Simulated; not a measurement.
# CsFeCl3: one candidate structure, part 2 of 2

Aim: relax CsFeCl3 from this start, structure reported for this formula (P6_3/mmc, No. 194), and see where it ends.

DFT PBEsol, scalar-relativistic, plane waves, PAW. The steps go on from the part before.

## Step 4: Second relaxation, mesh chosen anew

input.yaml reads:

```yaml
crystal:
  lattice:
    - [7.2294195955, 0.0, 0.0]
    - [-3.6147097978, 6.2608610243, 0.0]
    - [0.0, 0.0, 5.7186773463]
  atoms:
    - { symbol: Cs, position: [0.3333333333, 0.6666666667, 0.75] }
    - { symbol: Cs, position: [0.6666666667, 0.3333333333, 0.25] }
    - { symbol: Fe, position: [0.0, 0.0, 0.0], spin: 3.76 }
    - { symbol: Fe, position: [0.0, 0.0, 0.5], spin: 3.76 }
    - { symbol: Cl, position: [0.1577576116, 0.3155152231, 0.25], spin: 0.12 }
    - { symbol: Cl, position: [0.8422423884, 0.1577576116, 0.75], spin: 0.12 }
    - { symbol: Cl, position: [0.6844847769, 0.8422423884, 0.25], spin: 0.12 }
    - { symbol: Cl, position: [0.8422423884, 0.6844847769, 0.75], spin: 0.12 }
    - { symbol: Cl, position: [0.1577576116, 0.8422423884, 0.25], spin: 0.12 }
    - { symbol: Cl, position: [0.3155152231, 0.1577576116, 0.75], spin: 0.12 }
basis:
  ecutwfc: 420
kpoints:
  mp_grid: { grid: [6, 6, 8] }
hamiltonian:
  xc: pbesol
scf:
  occupations: { method: gaussian, width: 0.1 }
output:
  forces: true
  stress: true
  eigenvalues: true
  populations: true
magnetization:
  spin_polarized: true
relax:
  adjacent_minimum: "off"
  f_tol: 0.01
  max_steps: 80
  cell: { stress_tol: 0.05 }
```

On the command line:

```bash
> dft run input.yaml --threads 1 --pin off --max-ram 2560MiB --backend cpu --events-out ev --progress --plain --runs-dir out
```

The program printed:

```text
Warning: RAYON_NUM_THREADS=1 ignored (pool sized by the plan → 1); use --threads N
Engine: dft, aarch64-unknown-linux-gnu
Pseudopotentials: kind: paw
Pseudopotential: Cs, paw, valence charge 9, recommended cutoff 420 eV (normal), Cs.paw
Pseudopotential: Fe, paw, valence charge 16, recommended cutoff 420 eV (normal), Fe.paw
Pseudopotential: Cl, paw, valence charge 7, recommended cutoff 420 eV (normal), Cl.paw
Functional definition: PBEsol
  exchange = pbesol_x
  correlation = pbesol_c
Crystal: 10 atoms, lattice volume = 258.841 Å³
Basis set: ecut = 420 eV, 5047 PW (Γ), exchange–correlation on 100×100×80 points (8 copies of the dense FFT grid, shifted against one another)
Bands: 61, of which v1, the nominal top of the filled ones, is band 46 counted from 1 (45 counted from 0)
Symmetry: 24 space group operations
Space group: P63/mmc (ITA 194), of the structure as read, at distance tolerance 6.4e-5 Å
Magnetic group: BNS 194.263 (UNI 1493), of the structure as read, at distance tolerance 6.4e-5 Å
k-points: 35 of 288
Non-local potential: Cs, projectors of the file, l = 0: 3, l = 1: 2, l = 2: 2, l = 3: 2
Non-local potential: Fe, projectors of the file, l = 0: 3, l = 1: 2, l = 2: 3, l = 3: 1
Non-local potential: Cl, projectors of the file, l = 0: 2, l = 1: 2, l = 2: 2
PAW form: soft (Blöchl's): semilocal exchange-correlation on the pseudo side does not see the compensation charge
PAW frozen core: Cs, regenerated for the run's functional, and the local potential with it (the file was generated under x = pbe(κ = 0.804, μ = 0.2195149727645171), c = pbe(β = 0.06672455060314922))
PAW frozen core: Fe, regenerated for the run's functional, and the local potential with it (the file was generated under x = pbe(κ = 0.804, μ = 0.2195149727645171), c = pbe(β = 0.06672455060314922))
PAW frozen core: Cl, regenerated for the run's functional, and the local potential with it (the file was generated under x = pbe(κ = 0.804, μ = 0.2195149727645171), c = pbe(β = 0.06672455060314922))
PAW one-centre angular grid: Cs, 194 points (default); XC on 64 Gauss nodes
PAW one-centre angular grid: Fe, 590 points (default); XC on 64 Gauss nodes
PAW one-centre angular grid: Cl, 110 points (default); XC on 64 Gauss nodes
Initial density: superposition of atomic densities (chi_scale 0.1, normalization cell, long waves kept (reshape's long-wave potential 0.01 eV rms))
Starting moments: Σ|m| = 8.24 μB on 8 of 10 sites
Initial wavefunctions: pseudopotential atomic-orbital guess
Functional: x = pbesol(κ = 0.804, μ = 0.12345679012345678), c = pbesol(β = 0.046)
SCF iter   1: F=—  HF=-26449.463674 eV  |F-HF|=—  |Δ(HF+E_count)|=         —  Δρ=4.56e-2 (↑4.42e-2 ↓4.56e-2)  dr2=2.53e1  dr2_m=1.40e-1  M=8.000 μB ∫|m|=8.000 μB  β_m=0.30  ethr=3.10e-3  ⟨swp⟩=8.8  Hψ=18944  notcnv=0
Mixer restart at iter 1: flushing history
preconditioner: auto → Kerker (q_TF=auto, 2.296 Å⁻¹)  [metal: Δε(μ)=0.001 eV  Ē_g=9.972 eV  σ=0.100 eV  W_gap=0.00  n_scr=58 (ndim 8)  ℏωp=19.6 eV  f_vac=0.003  D(μ)=14.86/eV (n_scr^D=148)]
spin=Collinear: Kerker preconditioning applied to the charge; magnetization (m = ρ↑ − ρ↓) channel mixes plain (no charge-response kernel on spin).
SCF iter   2: F=—  HF=-26447.470304 eV  |F-HF|=—  |Δ(HF+E_count)|=    1.99e0  Δρ=1.94e-2 (↑1.75e-2 ↓1.94e-2)  dr2=6.55e0  dr2_m=5.49e-2  M=8.000 μB ∫|m|=8.007 μB  β_m=0.39  ethr=3.10e-3  ⟨swp⟩=3.3  Hψ=9468  notcnv=0  defer=401
SCF iter   3: F=—  HF=-26446.841341 eV  |F-HF|=—  |Δ(HF+E_count)|=   6.29e-1  Δρ=9.49e-3 (↑7.38e-3 ↓9.49e-3)  dr2=1.42e0  dr2_m=1.90e-2  M=8.000 μB ∫|m|=8.024 μB  β_m=0.59  ethr=3.10e-3  ⟨swp⟩=3.1  Hψ=7521  notcnv=0  defer=397
SCF iter   4: F=—  HF=-26446.890182 eV  |F-HF|=—  |Δ(HF+E_count)|=   4.88e-2  Δρ=6.23e-3 (↑3.18e-3 ↓6.23e-3)  dr2=3.20e-1  dr2_m=1.11e-2  M=8.000 μB ∫|m|=8.048 μB  β_m=0.79  ethr=1.55e-3  ⟨swp⟩=3.0  Hψ=8039  notcnv=0  defer=395
SCF iter   5: F=—  HF=-26446.921293 eV  |F-HF|=—  |Δ(HF+E_count)|=   3.11e-2  Δρ=1.28e-3 (↑1.28e-3 ↓1.16e-3)  dr2=4.90e-2  dr2_m=5.35e-4  M=8.000 μB ∫|m|=8.048 μB  β_m=0.90  ethr=3.48e-4  ⟨swp⟩=2.4  Hψ=7398  notcnv=0  defer=396
SCF iter   6: F=—  HF=-26446.913141 eV  |F-HF|=—  |Δ(HF+E_count)|=         —  Δρ=9.86e-4 (↑5.59e-4 ↓9.86e-4)  dr2=9.71e-3  dr2_m=2.23e-4  M=8.000 μB ∫|m|=8.047 μB  β_m=0.90  ethr=5.33e-5  ⟨swp⟩=2.3  Hψ=7042  notcnv=0  defer=390
Mixer restart at iter 6: flushing history
SCF iter   7: F=—  HF=-26446.913722 eV  |F-HF|=—  |Δ(HF+E_count)|=   5.81e-4  Δρ=5.78e-4 (↑5.78e-4 ↓3.05e-4)  dr2=3.72e-3  dr2_m=1.35e-4  M=8.000 μB ∫|m|=8.047 μB  β_m=0.95  ethr=1.06e-5  ⟨swp⟩=2.2  Hψ=7155  notcnv=0  defer=391
SCF iter   8: F=—  HF=-26446.913321 eV  |F-HF|=—  |Δ(HF+E_count)|=   4.01e-4  Δρ=5.07e-4 (↑5.07e-4 ↓4.87e-4)  dr2=2.51e-3  dr2_m=9.45e-6  M=8.000 μB ∫|m|=8.047 μB  β_m=0.85  ethr=4.04e-6  ⟨swp⟩=2.0  Hψ=7636  notcnv=0  defer=398
SCF iter   9: F=—  HF=-26446.912546 eV  |F-HF|=—  |Δ(HF+E_count)|=   7.75e-4  Δρ=2.59e-4 (↑1.76e-4 ↓2.59e-4)  dr2=5.43e-4  dr2_m=7.29e-6  M=8.000 μB ∫|m|=8.047 μB  β_m=0.93  ethr=2.73e-6  ⟨swp⟩=2.0  Hψ=7646  notcnv=0  defer=400
SCF iter  10: F=—  HF=-26446.912517 eV  |F-HF|=—  |Δ(HF+E_count)|=   2.88e-5  Δρ=2.80e-5 (↑2.80e-5 ↓2.62e-5)  dr2=3.75e-5  dr2_m=6.92e-8  M=8.000 μB ∫|m|=8.047 μB  β_m=0.96  ethr=5.90e-7  ⟨swp⟩=2.1  Hψ=5479  notcnv=0  defer=400
SCF iter  11: F=—  HF=-26446.912524 eV  |F-HF|=—  |Δ(HF+E_count)|=   7.38e-6  Δρ=5.76e-6 (↑5.58e-6 ↓5.76e-6)  dr2=8.82e-7  dr2_m=2.03e-9  M=8.000 μB ∫|m|=8.047 μB  β_m=0.98  ethr=4.07e-8  ⟨swp⟩=2.0  Hψ=6215  notcnv=0  defer=400
SCF iter  12: F=—  HF=-26446.912525 eV  |F-HF|=—  |Δ(HF+E_count)|=   6.39e-7  Δρ=3.32e-6 (↑2.36e-6 ↓3.32e-6)  dr2=1.60e-7  dr2_m=3.31e-9  M=8.000 μB ∫|m|=8.047 μB  β_m=0.99  ethr=9.59e-10  ⟨swp⟩=2.0  Hψ=6710  notcnv=0  defer=400
SCF iter  13: F=-26446.912525 eV  HF=-26446.912525 eV  |F-HF|=1.06e-10  |Δ(HF+E_count)|=   2.40e-7  Δρ=1.21e-6 (↑1.21e-6 ↓6.60e-7)  dr2=8.32e-9  dr2_m=4.20e-10  M=8.000 μB ∫|m|=8.047 μB  ethr=1.09e-10  ⟨swp⟩=11.9  Hψ=23156  notcnv=0
SCF 1 converged in 13 iterations: F = -26446.912525 eV  dr2 = 8.32e-9
relax step   1: F+E_penalty+E_count = -26446.91252531 eV  Δ(F+E_penalty+E_count) = +0.000e0 eV  max|allowed force component| = 8.185e-4 eV/Å  Δτ_max = 0.0000 Å  P = +0.003 GPa  Ω = 258.841 Å³  (13 SCF iters, dr2 threshold 1.00e-7 eV, accepted)
Initial density: handed on by an earlier stage of this run
Starting moments: Σ|m| = 8.24 μB on 8 of 10 sites; this step starts from the density that it was given
Initial wavefunctions: pseudopotential atomic-orbital guess (no wavefunctions were taken with the density)
iter 1 solved again at ethr=4.21e-7 eV; its pass at ethr=3.10e-3 eV (dr2=3.87e-4 eV) is discarded
SCF iter   1: F=—  HF=-26446.912636 eV  |F-HF|=—  |Δ(HF+E_count)|=         —  Δρ=1.17e-6 (↑1.17e-6 ↓6.46e-7)  dr2=8.50e-9  dr2_m=4.36e-10  M=8.000 μB ∫|m|=8.047 μB  β_m=0.65  ethr=4.21e-7  ⟨swp⟩=3.8  Hψ=31733  notcnv=0
eigensolver tolerance schedule: the retry pair's looser diagonalisation over-reported the residual by 45513.13 of it (diagonalisation noise at an unbounded share of the residual, at the tolerance the schedule requests for it); recorded, not acted on — ethr = c·dr2/N_el stays at c = 1.0e-1
preconditioner: auto → Kerker (q_TF=auto, 1.940 Å⁻¹)  [metal: Δε(μ)=0.002 eV  Ē_g=10.501 eV  σ=0.100 eV  W_gap=0.01  n_scr=26 (ndim 8)  ℏωp=19.6 eV  f_vac=0.031  D(μ)=14.07/eV (n_scr^D=136)]
spin=Collinear: Kerker preconditioning applied to the charge; magnetization (m = ρ↑ − ρ↓) channel mixes plain (no charge-response kernel on spin).
SCF iter   2: F=—  HF=-26446.912525 eV  |F-HF|=—  |Δ(HF+E_count)|=   1.10e-4  Δρ=4.03e-7 (↑3.41e-7 ↓4.03e-7)  dr2=2.14e-9  dr2_m=2.83e-11  M=8.000 μB ∫|m|=8.047 μB  β_m=0.58  ethr=9.24e-12  ⟨swp⟩=4.0  Hψ=10517  notcnv=0
SCF iter   3: F=—  HF=-26446.912525 eV  |F-HF|=—  |Δ(HF+E_count)|=   1.09e-9  Δρ=3.30e-7 (↑3.30e-7 ↓2.19e-7)  dr2=1.03e-9  dr2_m=4.25e-11  M=8.000 μB ∫|m|=8.047 μB  β_m=0.69  ethr=2.32e-12  ⟨swp⟩=2.0  Hψ=7286  notcnv=0
SCF iter   4: F=—  HF=-26446.912525 eV  |F-HF|=—  |Δ(HF+E_count)|=  9.17e-10  Δρ=1.76e-7 (↑1.65e-7 ↓1.76e-7)  dr2=2.60e-10  dr2_m=1.27e-12  M=8.000 μB ∫|m|=8.047 μB  β_m=0.79  ethr=1.12e-12  ⟨swp⟩=2.0  Hψ=6434  notcnv=0
SCF iter   5: F=—  HF=-26446.912525 eV  |F-HF|=—  |Δ(HF+E_count)|=  8.73e-11  Δρ=5.46e-8 (↑3.68e-8 ↓5.46e-8)  dr2=2.77e-11  dr2_m=1.73e-12  M=8.000 μB ∫|m|=8.047 μB  β_m=0.89  ethr=1.00e-12  ⟨swp⟩=2.0  Hψ=4788  notcnv=0
SCF iter   6: F=-26446.912525 eV  HF=-26446.912525 eV  |F-HF|=1.09e-11  |Δ(HF+E_count)|=  4.00e-11  Δρ=6.75e-8 (↑3.75e-8 ↓6.75e-8)  dr2=2.46e-11  dr2_m=7.15e-13  M=8.000 μB ∫|m|=8.047 μB  ethr=1.00e-12  ⟨swp⟩=5.1  Hψ=14539  notcnv=0
SCF 2 converged in 6 iterations: F = -26446.912525 eV  dr2 = 2.46e-11
relax step   2: F+E_penalty+E_count = -26446.91252531 eV  Δ(F+E_penalty+E_count) = -3.227e-9 eV  max|allowed force component| = 8.168e-4 eV/Å  Δτ_max = 0.0000 Å  P = +0.003 GPa  Ω = 258.841 Å³  stress off target by 8.08e-3 GPa  SCF on the basis re-selected at this cell (its energy is not comparable with the rows above)  (6 SCF iters)
basis re-selected at this cell: Δ(F+E_penalty+E_count) = -3.227e-9 eV, ΔP = -0.000 GPa vs the last step (what re-selecting the basis moved, of the pressure what is left beyond the Pulay correction that the steps carried, after the strain that the cell walked since its last selection, with what the two solves' SCF thresholds leave and, on support functions, any second-order correction that the steps lacked; it is no measure of the basis error at this ecutwfc). This SCF's stress stands 8.08e-3 GPa from its target on what of the cell is left free (relax.cell.stress_tol is 5.00e-2 GPa) and its largest allowed force component is 8.17e-4 eV/Å (relax.f_tol is 1.00e-2 eV/Å): within both
SCF converged after 6 iterations
Magnetization: 8.0000 μB (50.0000 up, 42.0000 down)
Absolute magnetization: 8.0470 μB (∫|ρ↑−ρ↓|, with the PAW one-centre terms)
Spin contamination: 0.0287 ħ² per cell (⟨S²⟩ above its minimum at these occupations)
Per-site moments (μB) at R_I (Å): [(0.007570454553944223, 1.4878198291965157), (0.007570454553944723, 1.4878198291965152), (3.4202355301441165, 1.005869858924838), (3.4202355301441156, 1.005869858924838), (0.11194289483701933, 1.005869858924838), (0.11194289483701945, 1.005869858924838), (0.11194289483701977, 1.005869858924838), (0.11194289483701948, 1.005869858924839), (0.11194289483701911, 1.0058698589248385), (0.11194289483701962, 1.005869858924838)]
Free energy (F): -26446.912525 eV
Harris-Foulkes:  -26446.912525 eV  (|F-HF|=1.09e-11)
Internal energy: -26446.842176 eV  (E = F + TS)
E sigma→0 (E₀):  -26446.877351 eV
Entropy (-TS):   -0.070349 eV (-7.035 meV/atom)
Fermi energy:    6.287362 eV
--- Per-component energies (eV) ---
  E_band       = -972.964668
  E_kinetic    = 1935.390131
  E_local      = -10882.406290  (includes V_loc(G=0)·N_el)
  E_nonlocal   = 699.098640
  E_hartree    = 4593.190317
  E_xc         = -1209.833884
  E_vxc        = -1275.985735  (∫ρ·V_xc dr)
  E_paw        = -16497.247734  (= ΣΔE_a)
  E_vpaw       = -635.444759  (= ΣTr[D̂ρ^β])
  E_aug_tail   = 0.002202  (compensation charges beyond the density's cutoff)
  E_ewald      = -5086.152874
  E_core_change = 1.117316  (= ΣΔE_core)
  E_smearing   = -0.070349  (= −TS)
  E_closure    = -0.000000  (closes the sum)
  Σ components = -26446.912525   (vs F -26446.912525, Δ=0.00e0)
--- Forces (eV/Å), atoms counted from 1 ---
  atom   1  Cs     0.00000000    -0.00000000    -0.00000000
  atom   2  Cs    -0.00000000     0.00000000     0.00000000
  atom   3  Fe    -0.00000000     0.00000000     0.00000000
  atom   4  Fe    -0.00000000    -0.00000000     0.00000000
  atom   5  Cl    -0.00000000     0.00081677    -0.00000000
  atom   6  Cl    -0.00070734     0.00040838     0.00000000
  atom   7  Cl    -0.00070734    -0.00040838     0.00000000
  atom   8  Cl     0.00000000    -0.00081677     0.00000000
  atom   9  Cl     0.00070734    -0.00040838     0.00000000
  atom  10  Cl     0.00070734     0.00040838    -0.00000000
  max |Σ_I F_I| component: 4.55e-18 eV/Å
--- Stress (GPa, compression-positive) ---
        0.008083       0.000000       0.000000
        0.000000       0.008083       0.000000
        0.000000       0.000000      -0.008042
  P = ⅓ Tr σ = 0.0027 GPa (0.027 kbar)
--- Band table (eV; the first three rows and the last of 70) ---
  k-point 0 ↑: bands = ["-83.1695", "-83.1650", "-49.4614", "-49.4614", "-49.4559", "-49.4559", "-49.1739", "-49.1170", "-15.1378", "-15.1054", "-10.1356", "-9.4797", "-9.4797", "-9.4041", "-9.2610", "-9.2610", "-2.2281", "-2.2281", "-2.2143", "-1.9630", "-1.9630", "-1.9410", "-0.5646", "0.3173", "0.7000", "0.7989", "0.7989", "1.2987", "1.2987", "1.4835", "1.4835", "1.6792", "1.6792", "1.7999", "1.7999", "2.7049", "2.7917", "3.0157", "3.0157", "3.2494", "3.2494", "3.4291", "3.6185", "3.6657", "3.6657", "4.2046", "4.5471", "4.5471", "5.2634", "5.2634", "8.9908", "10.1389", "10.5927", "10.6096", "10.6096", "10.7350", "11.0732", "11.0732", "11.3060", "11.3060", "11.6147"]
  k-point 1 ↑: bands = ["-83.1694", "-83.1652", "-49.4612", "-49.4612", "-49.4561", "-49.4561", "-49.1718", "-49.1192", "-15.1359", "-15.1060", "-10.1130", "-9.4709", "-9.4709", "-9.4387", "-9.2687", "-9.2687", "-2.2284", "-2.2284", "-2.1873", "-1.9827", "-1.9827", "-1.9743", "-0.4780", "0.1961", "0.8173", "0.8173", "0.8552", "1.2777", "1.2777", "1.3430", "1.3430", "1.7241", "1.7241", "1.9057", "1.9057", "2.6278", "2.8192", "3.0559", "3.0559", "3.2750", "3.2750", "3.3841", "3.5822", "3.6594", "3.6594", "4.1671", "4.5857", "4.5857", "5.2217", "5.2217", "9.1897", "9.9627", "10.5598", "10.5598", "10.6197", "10.6439", "10.6439", "10.7852", "11.8880", "11.8880", "11.9785"]
  k-point 2 ↑: bands = ["-83.1689", "-83.1657", "-49.4606", "-49.4606", "-49.4567", "-49.4567", "-49.1656", "-49.1254", "-15.1310", "-15.1081", "-10.0467", "-9.5336", "-9.4459", "-9.4459", "-9.2910", "-9.2910", "-2.2244", "-2.2244", "-2.1342", "-2.0392", "-2.0349", "-2.0349", "-0.2696", "0.0849", "0.8759", "0.8759", "1.0725", "1.2190", "1.2190", "1.2287", "1.2287", "1.5445", "1.5445", "2.2607", "2.2607", "2.3291", "2.8991", "3.1068", "3.1068", "3.3528", "3.3528", "3.3931", "3.4813", "3.6405", "3.6405", "4.0635", "4.6755", "4.6755", "5.1134", "5.1134", "9.6837", "9.7474", "10.1733", "10.1733", "10.7085", "10.7085", "10.7585", "10.8921", "12.3700", "12.3700", "12.4022"]
  k-point 34 ↓: bands = ["-79.2392", "-79.2392", "-45.5432", "-45.5432", "-45.5432", "-45.5432", "-45.4445", "-45.4445", "-15.1113", "-15.1113", "-9.5842", "-9.5842", "-9.3133", "-9.3133", "-9.2046", "-9.2046", "-2.0502", "-2.0502", "-1.9825", "-1.9825", "-1.9723", "-1.9723", "0.5365", "0.5365", "1.1973", "1.1973", "1.3687", "1.3687", "1.9972", "1.9972", "2.0989", "2.0989", "2.1600", "2.1600", "2.9714", "2.9714", "3.0366", "3.0366", "3.2545", "3.2545", "6.1871", "6.1871", "6.2942", "6.2942", "6.3551", "6.3551", "7.4723", "7.4723", "7.5135", "7.5135", "11.1048", "11.1048", "11.6865", "11.6865", "11.8824", "11.8824", "12.0432", "12.0432", "12.3285", "12.3285", "12.7004"]
--- Relaxed structure (1 steps of the walk, 1 accepted, 1 SCFs on fresh bases) ---
  F+E_penalty+E_count = -26446.91252531 eV   max|allowed force component| = 8.168e-4 eV/Å   (the final SCF, on the basis selected at the relaxed cell)
  cell:  # Å, volume = 258.8410 Å³
    - [7.229419595488441, 2.8867503355005054e-11, 0.0]
    - [-3.6147097977692204, 6.2608610242955764, 0.0]
    - [0.0, 0.0, 5.7186773463]
  atoms:
    - { symbol: Cs, position: [0.3333333333333333, 0.6666666666666666, 0.75] }
    - { symbol: Cs, position: [0.6666666666666666, 0.33333333333333326, 0.24999999999999997] }
    - { symbol: Fe, position: [0.0, 0.0, 0.0] }
    - { symbol: Fe, position: [0.0, 0.0, 0.49999999999999994] }
    - { symbol: Cl, position: [0.15775761156666668, 0.3155152231333333, 0.24999999999999997] }
    - { symbol: Cl, position: [0.8422423884333332, 0.15775761156666665, 0.75] }
    - { symbol: Cl, position: [0.6844847768666666, 0.8422423884333331, 0.24999999999999997] }
    - { symbol: Cl, position: [0.8422423884333332, 0.6844847768666664, 0.75] }
    - { symbol: Cl, position: [0.15775761156666657, 0.8422423884333331, 0.24999999999999997] }
    - { symbol: Cl, position: [0.31551522313333336, 0.15775761156666668, 0.75] }
--- Löwdin populations: 10 sites ---
  site symbol       q [e]    m [muB]
     0     Cs      8.2433     0.0063
     1     Cs      8.2433     0.0063
     2     Fe     15.0022     3.4825
     3     Fe     15.0022     3.4825
     4     Cl      7.5019     0.1697
     5     Cl      7.5019     0.1697
     6     Cl      7.5019     0.1697
     7     Cl      7.5019     0.1697
     8     Cl      7.5019     0.1697
     9     Cl      7.5019     0.1697
  spilling = 0.005406 (of n_electrons = 92.000000)
```

Run time: 3.5 min. Hardware: 1 thread of Arm Neoverse V2, shared host; peak memory 1 GiB.

Relaxation path:

```
step  E - E(step 1) (eV/cell)  largest force component (eV/Å)  pressure (GPa)  volume (Å³)
   1                   0.0000                          0.0008            0.00       258.84
   2                   0.0000                          0.0008            0.00       258.84
```

Step 1 is the start. Step 2 repeats the geometry before it on a plane-wave basis chosen anew for that cell, so its energy need not be comparable with the rows above.

|  | before | after | change |
| --- | --- | --- | --- |
| a (Å) | 7.229 | 7.229 | 0.0 % |
| b (Å) | 7.229 | 7.229 | 0.0 % |
| c (Å) | 5.719 | 5.719 | 0.0 % |
| volume (Å³/atom) | 25.88 | 25.88 | 0.0 % |
| shortest distance (Å) | 2.438 | 2.438 | 0.0 % |
| space group (0.01 Å) | P6_3/mmc | P6_3/mmc | same |

Forces and stress were held to the start's 24 operations: a distortion of lower symmetry was not tested.

Per atom:

| atom | moment in the atom's sphere (μB) | Löwdin electrons |
| --- | --- | --- |
| Cs1 | 0.01 | 8.24 |
| Cs2 | 0.01 | 8.24 |
| Fe3 | 3.42 | 15.00 |
| Fe4 | 3.42 | 15.00 |
| Cl5 | 0.11 | 7.50 |
| Cl6 | 0.11 | 7.50 |
| Cl7 | 0.11 | 7.50 |
| Cl8 | 0.11 | 7.50 |
| Cl9 | 0.11 | 7.50 |
| Cl10 | 0.11 | 7.50 |

The Löwdin counts miss 0.50 of the 92 electrons, which the atomic orbitals do not span, so they are no charges.

## Step 5: Results

What follows sums up all 2 parts. Changes of volume or cell count from the first structure of part 1.

Formation energies count from the elements, computed with the same settings in runs not shown here.

```
                          quantity                                                                       value
                              cell  a = 7.229 Å, b = 7.229 Å, c = 5.719 Å, α = 90.00°, β = 90.00°, γ = 120.00°
                       space group                                                          P6_3/mmc (No. 194)
                            volume                                                               25.88 Å³/atom
                   gap on the mesh                                                                none (metal)
formation energy from the elements                                                              -1.332 eV/atom
                    largest moment                                                                     3.42 μB
```

In words: The space group stayed P6_3/mmc, and from the first guess the volume went from 27.46 to 25.88 Å³/atom. With -1.33 eV/atom it lies under the elements, which doesn't yet make it stable against other compounds of them.

No U or exact exchange acts on the open 3d shell; in such an oxide or halide a metallic result can be the functional's failure.
